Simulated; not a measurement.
**C2H4Zn: single points with varied inputs**

Aim: run C2H4Zn under a spread of inputs, and see what each costs and gives.

Computed with an electronic-structure code, Gaussian basis. Level: the settings change from run to run.

### 1 The relaxed structure

An earlier PBE0-D4 in a triple-zeta def2 set relaxation fixed the geometry.

SMILES `C=[CH][ZnH]`, 7 atoms, charge 0, spin multiplicity 1.

Atoms are counted from 1 here; the program's logs count them from 0.

Bond lengths: C1–C2 1.334 Å, C1–H4 1.088 Å, C1–H5 1.089 Å, C2–Zn3 1.929 Å, C2–H6 1.091 Å, Zn3–H7 1.540 Å. Angles: C2–C1–H4 122.7°, C2–C1–H5 122.4°, H4–C1–H5 114.9°, C1–C2–Zn3 124.0°, C1–C2–H6 115.9°, Zn3–C2–H6 120.1°, C2–Zn3–H7 179.4°.

### 2 PBEsol/x2c-TZVPPall


File in.yaml:

```yaml
crystal:
  periodic: [false, false, false]
  atoms:
    - {symbol: C, position_ang: [-1.017933, 0.103965, -0.606983]}
    - {symbol: C, position_ang: [0.180847, 0.744281, 0.242529]}
    - {symbol: Zn, position_ang: [1.260814, -1.155809, 0.719786]}
    - {symbol: H, position_ang: [-0.925069, -0.293615, -1.047003]}
    - {symbol: H, position_ang: [-1.788851, 1.389634, -0.854897]}
    - {symbol: H, position_ang: [0.428043, 1.137111, 1.023456]}
    - {symbol: H, position_ang: [2.460895, -2.172708, 0.212970]}
basis:
  gaussian: {orbitals: x2c-TZVPPall}
hamiltonian: {xc: {name: PBEsol}}
accuracy: high
output: {forces: true}
```

The run is started by

```sh
dft run in.yaml --threads 2 --pin off --events-out ev --progress --plain --max-ram 4352MiB
```

Output:

```text
Functional definition: PBEsol
  name "PBEsol"
  cite "Perdew et al., Phys. Rev. Lett. 100, 136406 (2008) doi:10.1103/PhysRevLett.100.136406"
  cite "Perdew, Burke & Ernzerhof, Phys. Rev. Lett. 77, 3865 (1996) doi:10.1103/PhysRevLett.77.3865"
  parent pbesol
  exchange = pbesol_x
  correlation = pbesol_c
3015 factors; integrals over basis functions are off by at most 2.3e-8 eV
mean field evaluation 1: about -50844.1660 eV, gradient 2.1e2 eV
mean field evaluation 2: about -50128.5869 eV, gradient 5.1e2 eV
mean field evaluation 4: about -50770.1130 eV, gradient 1.6e2 eV
mean field evaluation 8: about -50931.7366 eV, gradient 3.8e0 eV
mean field evaluation 16: about -50931.7632 eV, gradient 8.9e-3 eV
mean field -50931.76315599 eV, -1871.7077731937 hartree, gradient 9.2e-8 eV, S^2 0.000000; 0 other end points of the search recorded, 0 dependent functions left out
the calculation of the forces begins
reference -50931.76315975 eV, -1871.7077733317 hartree; 23, 23 occupied and 159, 159 virtual orbitals, 3015 factors
Total energy: -50931.76315975 eV, -1871.7077733317 hartree
Relativity: scalar
Atom 0 at    -1.017933     0.103965    -0.606983 Å, force    -9.994327    68.119084    68.451370 eV/Å
Atom 1 at     0.180847     0.744281     0.242529 Å, force    -6.355117   -12.239734   -11.580078 eV/Å
Atom 2 at     1.260814    -1.155809     0.719786 Å, force     0.620171     1.137633    -1.754351 eV/Å
Atom 3 at    -0.925069    -0.293615    -1.047003 Å, force    13.395712   -59.198779   -64.957747 eV/Å
Atom 4 at    -1.788851     1.389634    -0.854897 Å, force     1.481138    -4.239032     0.233177 eV/Å
Atom 5 at     0.428043     1.137111     1.023456 Å, force     1.721210     6.170179     8.891520 eV/Å
Atom 6 at     2.460895    -2.172708     0.212970 Å, force    -0.868788     0.250649     0.716109 eV/Å
Dipole moment:    -0.064378     0.022136     0.234207 e Å
```

Run time: 14 s. Hardware: 2 threads of Arm Neoverse V1, shared host; peak memory 0.69 GiB.

Largest force 97.086 eV/Å, dipole 1.17 D.

### 3 RPBE/def2-TZVPP

Set apart from the defaults: charge +1, multiplicity 2, high accuracy.

File in.yaml:

```yaml
crystal:
  periodic: [false, false, false]
  atoms:
    - {symbol: C, position_ang: [-0.962669, 0.490225, -0.505881]}
    - {symbol: C, position_ang: [0.082244, 0.432295, 0.320897]}
    - {symbol: Zn, position_ang: [1.297674, -1.062790, 0.420459]}
    - {symbol: H, position_ang: [-1.211704, -0.313130, -1.195483]}
    - {symbol: H, position_ang: [-1.632271, 1.348607, -0.540285]}
    - {symbol: H, position_ang: [0.228106, 1.300035, 0.965548]}
    - {symbol: H, position_ang: [2.259921, -2.263142, 0.489147]}
basis:
  gaussian: {orbitals: def2-TZVPP}
total_charge: 1
magnetization: {spin_polarized: true, initial_magnetization: 1}
hamiltonian: {xc: {name: RPBE}}
accuracy: high
output: {forces: true}
```

Same command.

Output (excerpt; [...] marks lines left out):

```text
Functional definition: RPBE
  name "RPBE"
  cite "Hammer, Hansen & Nørskov, Phys. Rev. B 59, 7413 (1999) doi:10.1103/PhysRevB.59.7413"
  cite "Perdew, Burke & Ernzerhof, Phys. Rev. Lett. 77, 3865 (1996) doi:10.1103/PhysRevLett.77.3865"
[...]
3131 factors; integrals over basis functions are off by at most 1.4e-8 eV
[...]
mean field -50547.57886883 eV, -1857.5892610501 hartree, gradient 9.9e-8 eV, S^2 0.757466; 4 other end points of the search recorded, 0 dependent functions left out
[...]
reference -50547.57887294 eV, -1857.5892612009 hartree; 23, 22 occupied and 159, 160 virtual orbitals, 3131 factors
Total energy: -50547.57887294 eV, -1857.5892612009 hartree
Atom 0 at    -0.962669     0.490225    -0.505881 Å, force     1.343983    -1.444690     0.367032 eV/Å
Atom 1 at     0.082244     0.432295     0.320897 Å, force    -2.496845     1.970826    -1.080830 eV/Å
Atom 2 at     1.297674    -1.062790     0.420459 Å, force     0.569000    -0.239400     0.021899 eV/Å
Atom 3 at    -1.211704    -0.313130    -1.195483 Å, force    -0.476816    -0.247940    -0.238313 eV/Å
Atom 4 at    -1.632271     1.348607    -0.540285 Å, force    -0.106422     0.632630    -0.095992 eV/Å
Atom 5 at     0.228106     1.300035     0.965548 Å, force     0.840935    -0.168817     0.981213 eV/Å
Atom 6 at     2.259921    -2.263142     0.489147 Å, force     0.326164    -0.502609     0.044992 eV/Å
Dipole moment:    -0.250831     0.199503    -0.075425 e Å
```

It took 38 s on 2 threads of Arm Neoverse V1, shared host; peak memory 0.82 GiB.

Largest force 3.360 eV/Å, ⟨S²⟩ 0.757.

### 4 SVWN5/def2-mTZVPP

in.yaml, as its differences from that of step 3:

```diff
@@ -11,7 +11,4 @@
 basis:
-  gaussian: {orbitals: def2-TZVPP}
-total_charge: 1
-magnetization: {spin_polarized: true, initial_magnetization: 1}
-hamiltonian: {xc: {name: RPBE}}
-accuracy: high
+  gaussian: {orbitals: def2-mTZVPP}
+hamiltonian: {xc: {name: SVWN5}}
 output: {forces: true}
```

The command is unchanged.

Output (excerpt; [...] marks lines left out):

```text
Functional definition: SVWN5
  name "SVWN5"
  cite "Dirac, Proc. Camb. Phil. Soc. 26, 376 (1930) doi:10.1017/S0305004100016108"
  cite "Slater, Phys. Rev. 81, 385 (1951) doi:10.1103/PhysRev.81.385"
  cite "Vosko, Wilk & Nusair, Can. J. Phys. 58, 1200 (1980) doi:10.1139/p80-159"
[...]
978 factors; their error is unknown
[...]
mean field -50459.39247516 eV, -1854.3484708577 hartree, gradient 5.1e-5 eV, S^2 0.000000; 0 other end points of the search recorded, 0 dependent functions left out
[...]
reference -50459.39251303 eV, -1854.3484722492 hartree; 23, 23 occupied and 68, 68 virtual orbitals, 978 factors
Total energy: -50459.39251303 eV, -1854.3484722492 hartree
Atom 0 at    -0.962669     0.490225    -0.505881 Å, force     0.243086    -0.102563     0.139537 eV/Å
Atom 1 at     0.082244     0.432295     0.320897 Å, force     0.219573    -0.492958    -0.114585 eV/Å
Atom 2 at     1.297674    -1.062790     0.420459 Å, force    -0.116808     0.134494    -0.014542 eV/Å
Atom 3 at    -1.211704    -0.313130    -1.195483 Å, force    -0.084740    -0.260522    -0.229154 eV/Å
Atom 4 at    -1.632271     1.348607    -0.540285 Å, force    -0.210019     0.284417    -0.000582 eV/Å
Atom 5 at     0.228106     1.300035     0.965548 Å, force     0.105602     0.245394     0.232890 eV/Å
Atom 6 at     2.259921    -2.263142     0.489147 Å, force    -0.156694     0.191737    -0.013563 eV/Å
Dipole moment:    -0.019643     0.037607     0.006583 e Å
```

Run time: 0.9 s. Hardware: 2 threads of Arm Neoverse V1, shared host.

Largest force 0.552 eV/Å, dipole 0.21 D.

### 5 HSE06/6-31G*

Options: atoms shaken by 0.15 Å, a point charge of 2.00 e beside it, D3(BJ) dispersion.

File in.yaml:

```yaml
crystal:
  periodic: [false, false, false]
  atoms:
    - {symbol: C, position_ang: [-1.020901, 0.324763, -0.557756]}
    - {symbol: C, position_ang: [0.163406, 0.610106, 0.407116]}
    - {symbol: Zn, position_ang: [1.289865, -1.103147, 0.243204]}
    - {symbol: H, position_ang: [-1.441073, -0.399465, -1.112477]}
    - {symbol: H, position_ang: [-1.663724, 1.375682, -0.410096]}
    - {symbol: H, position_ang: [0.340458, 1.264468, 0.907921]}
    - {symbol: H, position_ang: [2.129617, -2.416004, 0.539800]}
basis:
  gaussian: {orbitals: "6-31G*", point_charges: [{charge: 2.00, position_ang: [6.563, 0.520, -0.393]}]}
hamiltonian: {xc: {name: HSE06}, dispersion: d3bj}
```

The command is unchanged.

Output (excerpt; [...] marks lines left out):

```text
Functional definition: HSE06
  name "HSE06"
  cite "Heyd, Scuseria & Ernzerhof, J. Chem. Phys. 118, 8207 (2003) doi:10.1063/1.1564060"
  cite "Krukau, Vydrov, Izmaylov & Scuseria, J. Chem. Phys. 125, 224106 (2006) doi:10.1063/1.2404663"
  cite "Heyd & Scuseria, J. Chem. Phys. 120, 7274 (2004) doi:10.1063/1.1668634"
  cite "Ernzerhof & Perdew, J. Chem. Phys. 109, 3313 (1998) doi:10.1063/1.476928"
  cite "Perdew, Burke & Ernzerhof, Phys. Rev. Lett. 77, 3865 (1996) doi:10.1103/PhysRevLett.77.3865"
  parent pbe
[...]
  # The whole range is PBE's own exchange, as in plane waves. The composition of these papers is wPBEh.
[...]
743 factors; integrals over basis functions are off by at most 7.3e-4 eV
76 factors; integrals over basis functions are off by at most 1.0e-5 eV
[...]
mean field -50534.90691613 eV, -1857.1235753777 hartree, gradient 3.3e-5 eV, S^2 0.000000; 0 other end points of the search recorded, 0 dependent functions left out
reference -50534.90695648 eV, -1857.1235768606 hartree; 23, 23 occupied and 51, 51 virtual orbitals, 743 factors
Total energy: -50534.98133754 eV, -1857.1263103139 hartree
```

It took 1.6 s on 2 threads of Arm Neoverse V1, shared host.

### 6 wB97X/def2-mTZVP

This run has atoms shaken by 0.03 Å, the search for lower states set to light.

File in.yaml:

```yaml
crystal:
  periodic: [false, false, false]
  atoms:
    - {symbol: C, position_ang: [-0.977057, 0.494286, -0.502631]}
    - {symbol: C, position_ang: [0.039159, 0.391172, 0.328813]}
    - {symbol: Zn, position_ang: [1.301620, -1.065993, 0.405443]}
    - {symbol: H, position_ang: [-1.188674, -0.300711, -1.202437]}
    - {symbol: H, position_ang: [-1.648688, 1.334682, -0.504705]}
    - {symbol: H, position_ang: [0.211557, 1.353021, 0.976216]}
    - {symbol: H, position_ang: [2.244459, -2.289689, 0.474831]}
basis:
  gaussian: {orbitals: def2-mTZVP}
hamiltonian: {xc: {name: wB97X}}
scf: {lower_state_search: light}
output: {forces: true}
```

Launched as before.

Output (excerpt; [...] marks lines left out):

```text
Functional definition: wB97X
  name "wB97X"
  cite "Chai & Head-Gordon, J. Chem. Phys. 128, 084106 (2008) doi:10.1063/1.2834918"
  cite "Becke, J. Chem. Phys. 107, 8554 (1997) doi:10.1063/1.475007"
[...]
  # The coefficients of nought are those of the uniform gas.
[...]
      + exact_x_lr(omega)
[...]
      + integral(e_c_pw_opposite_spin*poly(b97_u_opposite, 1, cos1, cos2, cos3, cos4))
859 factors; integrals over basis functions are off by at most 1.1e-3 eV
199 factors; integrals over basis functions are off by at most 6.6e-6 eV
[...]
mean field -50558.50614779 eV, -1857.9908311448 hartree, gradient 2.7e-5 eV, S^2 0.000000; 0 other end points of the search recorded, 0 dependent functions left out
[...]
reference -50558.50611370 eV, -1857.9908298920 hartree; 23, 23 occupied and 60, 60 virtual orbitals, 859 factors
Total energy: -50558.50611370 eV, -1857.9908298920 hartree
Atom 0 at    -0.977057     0.494286    -0.502631 Å, force    -0.320060    -0.455586    -0.325134 eV/Å
Atom 1 at     0.039159     0.391172     0.328813 Å, force     1.236194     2.143595     1.588542 eV/Å
Atom 2 at     1.301620    -1.065993     0.405443 Å, force    -0.089924    -0.118730     0.052608 eV/Å
Atom 3 at    -1.188674    -0.300711    -1.202437 Å, force    -0.313793    -0.105817    -0.222017 eV/Å
Atom 4 at    -1.648688     1.334682    -0.504705 Å, force    -0.223911     0.333959    -0.148831 eV/Å
Atom 5 at     0.211557     1.353021     0.976216 Å, force    -0.317379    -1.872061    -0.929138 eV/Å
Atom 6 at     2.244459    -2.289689     0.474831 Å, force     0.028872     0.074640    -0.016030 eV/Å
Dipole moment:    -0.009837     0.064339    -0.014054 e Å
```

It took 4.1 s on 2 threads of Arm Neoverse V1, shared host.

Largest force 2.941 eV/Å, dipole 0.32 D.

### 7 wPBEh/def2-mTZVP

Set apart from the defaults: a grid of angular degree 23, finite nuclei.

File in.yaml:

```yaml
crystal:
  periodic: [false, false, false]
  atoms:
    - {symbol: C, position_ang: [-0.962669, 0.490225, -0.505881]}
    - {symbol: C, position_ang: [0.082244, 0.432295, 0.320897]}
    - {symbol: Zn, position_ang: [1.297674, -1.062790, 0.420459]}
    - {symbol: H, position_ang: [-1.211704, -0.313130, -1.195483]}
    - {symbol: H, position_ang: [-1.632271, 1.348607, -0.540285]}
    - {symbol: H, position_ang: [0.228106, 1.300035, 0.965548]}
    - {symbol: H, position_ang: [2.259921, -2.263142, 0.489147]}
basis:
  gaussian: {orbitals: def2-mTZVP, final_grid: {core_spheres: 8, valence_spheres: 7, degree: 23}, nuclear_model: gaussian}
hamiltonian: {xc: {name: wPBEh}}
output: {forces: true}
```

The command is unchanged.

Output (excerpt; [...] marks lines left out):

```text
Functional definition: wPBEh
  name "wPBEh"
  cite "Heyd, Scuseria & Ernzerhof, J. Chem. Phys. 118, 8207 (2003) doi:10.1063/1.1564060"
  cite "Krukau, Vydrov, Izmaylov & Scuseria, J. Chem. Phys. 125, 224106 (2006) doi:10.1063/1.2404663"
  cite "Heyd & Scuseria, J. Chem. Phys. 120, 7274 (2004) doi:10.1063/1.1668634"
  cite "Ernzerhof & Perdew, J. Chem. Phys. 109, 3313 (1998) doi:10.1063/1.476928"
  cite "Perdew, Burke & Ernzerhof, Phys. Rev. Lett. 77, 3865 (1996) doi:10.1103/PhysRevLett.77.3865"
  parent pbe
[...]
859 factors; integrals over basis functions are off by at most 1.1e-3 eV
79 factors; integrals over basis functions are off by at most 3.8e-7 eV
[...]
mean field -50548.61960300 eV, -1857.6275073251 hartree, gradient 5.5e-5 eV, S^2 0.000000; 0 other end points of the search recorded, 0 dependent functions left out
[...]
reference -50548.61963959 eV, -1857.6275086701 hartree; 23, 23 occupied and 60, 60 virtual orbitals, 859 factors
Total energy: -50548.61963959 eV, -1857.6275086701 hartree
Atom 0 at    -0.962669     0.490225    -0.505881 Å, force     0.015011    -0.006481     0.009666 eV/Å
Atom 1 at     0.082244     0.432295     0.320897 Å, force    -0.025594     0.038987     0.004802 eV/Å
Atom 2 at     1.297674    -1.062790     0.420459 Å, force    -0.025878     0.039410     0.003010 eV/Å
Atom 3 at    -1.211704    -0.313130    -1.195483 Å, force    -0.023308     0.019068    -0.010133 eV/Å
Atom 4 at    -1.632271     1.348607    -0.540285 Å, force    -0.020369    -0.009162    -0.021206 eV/Å
Atom 5 at     0.228106     1.300035     0.965548 Å, force     0.003521     0.016105     0.009919 eV/Å
Atom 6 at     2.259921    -2.263142     0.489147 Å, force     0.076617    -0.097926     0.003941 eV/Å
Dipole moment:    -0.036482     0.061869     0.007337 e Å
```

It took 1.6 s on 2 threads of Arm Neoverse V1, shared host.

Largest force 0.124 eV/Å, dipole 0.35 D.

### 8 B2PLYP/def2-mTZVP

Options: high accuracy.

in.yaml, as its differences from that of step 7:

```diff
@@ -11,4 +11,5 @@
 basis:
-  gaussian: {orbitals: def2-mTZVP, final_grid: {core_spheres: 8, valence_spheres: 7, degree: 23}, nuclear_model: gaussian}
-hamiltonian: {xc: {name: wPBEh}}
+  gaussian: {orbitals: def2-mTZVP}
+hamiltonian: {xc: {name: B2PLYP}}
+accuracy: high
 output: {forces: true}
```

Launched as before.

Output (excerpt; [...] marks lines left out):

```text
Functional definition: B2PLYP
  name "B2PLYP"
  cite "Grimme, J. Chem. Phys. 124, 034108 (2006) doi:10.1063/1.2148954"
  cite "Becke, Phys. Rev. A 38, 3098 (1988) doi:10.1103/PhysRevA.38.3098"
  cite "Lee, Yang & Parr, Phys. Rev. B 37, 785 (1988) doi:10.1103/PhysRevB.37.785"
[...]
1740 factors; integrals over basis functions are off by at most 4.7e-9 eV
[...]
mean field -50541.05451246 eV, -1857.3494953759 hartree, gradient 1.3e-8 eV, S^2 0.000000; 0 other end points of the search recorded, 0 dependent functions left out
7 core orbitals not correlated: weight in the atoms' cores, before any rotation towards them, 1.000 or more for the frozen orbitals, at most 0.000 for the correlated occupied ones
reference -50541.05453779 eV, -1857.3494963067 hartree; 16, 16 occupied and 60, 60 virtual orbitals, 1740 factors
second order -25.24632563 eV of doubles, -0.00000000 eV of singles
[...]
Total energy: -50547.87104571 eV, -1857.5999983524 hartree
Atom 0 at    -0.962669     0.490225    -0.505881 Å, force    -0.293535     0.032250    -0.221353 eV/Å
Atom 1 at     0.082244     0.432295     0.320897 Å, force     0.147863     0.177207     0.231314 eV/Å
Atom 2 at     1.297674    -1.062790     0.420459 Å, force     0.043064    -0.044044     0.009467 eV/Å
Atom 3 at    -1.211704    -0.313130    -1.195483 Å, force    -0.005204     0.091459     0.048443 eV/Å
Atom 4 at    -1.632271     1.348607    -0.540285 Å, force     0.030751    -0.087602    -0.026386 eV/Å
Atom 5 at     0.228106     1.300035     0.965548 Å, force    -0.021853    -0.043844    -0.047209 eV/Å
Atom 6 at     2.259921    -2.263142     0.489147 Å, force     0.098914    -0.125426     0.005725 eV/Å
Dipole moment:    -0.033180     0.058421     0.007976 e Å
```

Wall time 14 s (2 threads of Arm Neoverse V1, shared host); peak memory 0.3 GiB.

Largest force 0.369 eV/Å, dipole 0.32 D.

### 9 BLYP/pcseg-2

Set apart from the defaults: D4 dispersion.

in.yaml, as its differences from that of step 8:

```diff
@@ -11,5 +11,4 @@
 basis:
-  gaussian: {orbitals: def2-mTZVP}
-hamiltonian: {xc: {name: B2PLYP}}
-accuracy: high
+  gaussian: {orbitals: pcseg-2}
+hamiltonian: {xc: {name: BLYP}, dispersion: d4}
 output: {forces: true}
```

The command is unchanged.

Output (excerpt; [...] marks lines left out):

```text
Functional definition: BLYP
  name "BLYP"
  cite "Becke, Phys. Rev. A 38, 3098 (1988) doi:10.1103/PhysRevA.38.3098"
  cite "Lee, Yang & Parr, Phys. Rev. B 37, 785 (1988) doi:10.1103/PhysRevB.37.785"
[...]
981 factors; their error is unknown
[...]
mean field -50561.20201556 eV, -1858.0899024583 hartree, gradient 3.0e-5 eV, S^2 0.000000; 0 other end points of the search recorded, 0 dependent functions left out
[...]
reference -50561.20235272 eV, -1858.0899148486 hartree; 23, 23 occupied and 149, 149 virtual orbitals, 981 factors
Total energy: -50561.44073990 eV, -1858.0986754160 hartree
Atom 0 at    -0.962669     0.490225    -0.505881 Å, force    -0.342225    -0.024084    -0.295723 eV/Å
Atom 1 at     0.082244     0.432295     0.320897 Å, force     0.247583     0.096327     0.264487 eV/Å
Atom 2 at     1.297674    -1.062790     0.420459 Å, force     0.168098    -0.177684     0.031920 eV/Å
Atom 3 at    -1.211704    -0.313130    -1.195483 Å, force    -0.054102    -0.086822    -0.099201 eV/Å
Atom 4 at    -1.632271     1.348607    -0.540285 Å, force    -0.098527     0.104278    -0.017291 eV/Å
Atom 5 at     0.228106     1.300035     0.965548 Å, force     0.076817     0.096050     0.118866 eV/Å
Atom 6 at     2.259921    -2.263142     0.489147 Å, force     0.002356    -0.008065    -0.003058 eV/Å
Dipole moment:    -0.055306     0.081833     0.003865 e Å
```

It took 2.7 s on 2 threads of Arm Neoverse V1, shared host.

Largest force 0.453 eV/Å, dipole 0.47 D.

### 10 All runs side by side

```tsv
level	charge	multiplicity	geometry	functions	energy (eV)	time
PBEsol/x2c-TZVPPall	0	1	shaken	182	-50931.763	14 s
RPBE/def2-TZVPP	1	2	relaxed	182	-50547.579	38 s
SVWN5/def2-mTZVPP	0	1	relaxed	91	-50459.393	0.9 s
HSE06/6-31G*	0	1	shaken, point charge	74	-50534.981	1.6 s
wB97X/def2-mTZVP	0	1	shaken	83	-50558.506	4.1 s
wPBEh/def2-mTZVP	0	1	relaxed	83	-50548.620	1.6 s
B2PLYP/def2-mTZVP	0	1	relaxed	83	-50547.871	14 s
BLYP/pcseg-2	0	1	relaxed	172	-50561.441	2.7 s
```

### 11 Summary of results

```
                                         quantity                     value
                                             runs                         8
                                         quickest  SVWN5/def2-mTZVPP, 0.9 s
                                          slowest     RPBE/def2-TZVPP, 38 s
spread of total energies, same state and geometry                  102.0 eV
                  dipole, same state and geometry            0.21 to 0.47 D
```

**Reading.** RPBE/def2-TZVPP took 42 times as long as SVWN5/def2-mTZVPP. The jobs differ in tasks and options as well as level. At the PBE0-D4/def2-TZVP geometry and in the same state, runs without warnings or point charges leave forces up to 0.55 eV/Å (SVWN5/def2-mTZVPP), against 97.1 eV/Å where the atoms were moved.
